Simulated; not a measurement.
**The first electron to leave Zn**

Zn stands in [Ar] 3d10 4s2. From which sub-shell is an electron easiest to take? Each removal is a run of its own. The parent's configuration is the lowest that an earlier search found at this level.

Method: scalar-relativistic Kohn-Sham, PBE, spin-polarised, spherical densities, finite nucleus; open shells are filled with parallel spins first. Code: a radial shooting solver on a logarithmic mesh, Libxc functionals.

2 further runs of the same task are left out: 2 set aside as unsound or not needed.

### Step 1. The atom as given

| Quantity | Value |
| --- | --- |
| element | zinc (Z = 30) |
| charge | 0 |
| electrons | 30 |
| configuration | [Ar] 3d10 4s2 |
| nuclear rms radius | 3.9283 fm |

Outer shells as boxes (Hund's rule):

Zn
```
[Ar] core
3d [↑↓][↑↓][↑↓][↑↓][↑↓]
4s [↑↓]
```

### Step 2. The parent, Zn

Settings of this run:

```text
Z 30
configuration [Ar] 3d10 4s2
relativity scalar-relativistic
functional pbe,pbe
spin polarised
nucleus finite rms 3.9283 fm
c 137.035999084
```

### Step 3. Remove 4s: [Ar] 3d10 4s1

Settings, as their differences from step 2:

```diff
@@ -1,3 +1,3 @@
 Z 30
-configuration [Ar] 3d10 4s2
+configuration [Ar] 3d10 4s1
 relativity scalar-relativistic
```

### Step 4. Remove 3d: [Ar] 3d9 4s2

Settings, as their differences from step 3:

```diff
@@ -1,3 +1,3 @@
 Z 30
-configuration [Ar] 3d10 4s1
+configuration [Ar] 3d9 4s2
 relativity scalar-relativistic
```

### Step 5. Remove 3p: [Ne] 3s2 3p5 3d10 4s2

Settings, as their differences from step 4:

```diff
@@ -1,3 +1,3 @@
 Z 30
-configuration [Ar] 3d9 4s2
+configuration [Ne] 3s2 3p5 3d10 4s2
 relativity scalar-relativistic
```

### Step 6. Remove 3s: [Ne] 3s1 3p6 3d10 4s2

Settings of this run:

```text
Z 30
configuration [Ne] 3s1 3p6 3d10 4s2
relativity scalar-relativistic
functional pbe,pbe
spin polarised
nucleus finite rms 3.9283 fm
c 137.035999084
```

### Step 7. Ion rearranged (move 4s to 4p after a removal): [Ar] 3d10 4p1

Settings of this run:

```text
Z 30
configuration [Ar] 3d10 4p1
relativity scalar-relativistic
functional pbe,pbe
spin polarised
nucleus finite rms 3.9283 fm
c 137.035999084
```

**Question.** What will these runs give? Wanted: for each run, case; final configuration; Δ-SCF; −ε of the level emptied.

**Answer**, as computed:

| case | final configuration | Δ-SCF (eV) | −ε of the level emptied (eV) |
| --- | --- | --- | --- |
| remove 4s | [Ar] 3d10 4s1 | 9.596 | 5.979 |
| ion rearranged (move 4s to 4p after a removal) | [Ar] 3d10 4p1 | 15.962 | - |
| remove 3d | [Ar] 3d9 4s2 | 17.618 | 10.141 |
| remove 3p | [Ne] 3s2 3p5 3d10 4s2 | 91.637 | 83.403 |
| remove 3s | [Ne] 3s1 3p6 3d10 4s2 | 137.60 | 129.23 |

In words: Removal from 4s costs least (9.596 eV), ahead of 3d (17.618 eV). 4s is also the highest occupied level of the parent. NIST lists 9.394 eV (measured), between the same two configurations. 

**Sources of the measured values.**

NIST reports: ionisation energy of Zn 9.3942 eV.

Cost: 6 timed runs behind this took 0.12 to 2.4 s of wall time each (median 0.13 s), on one thread (processor not recorded).
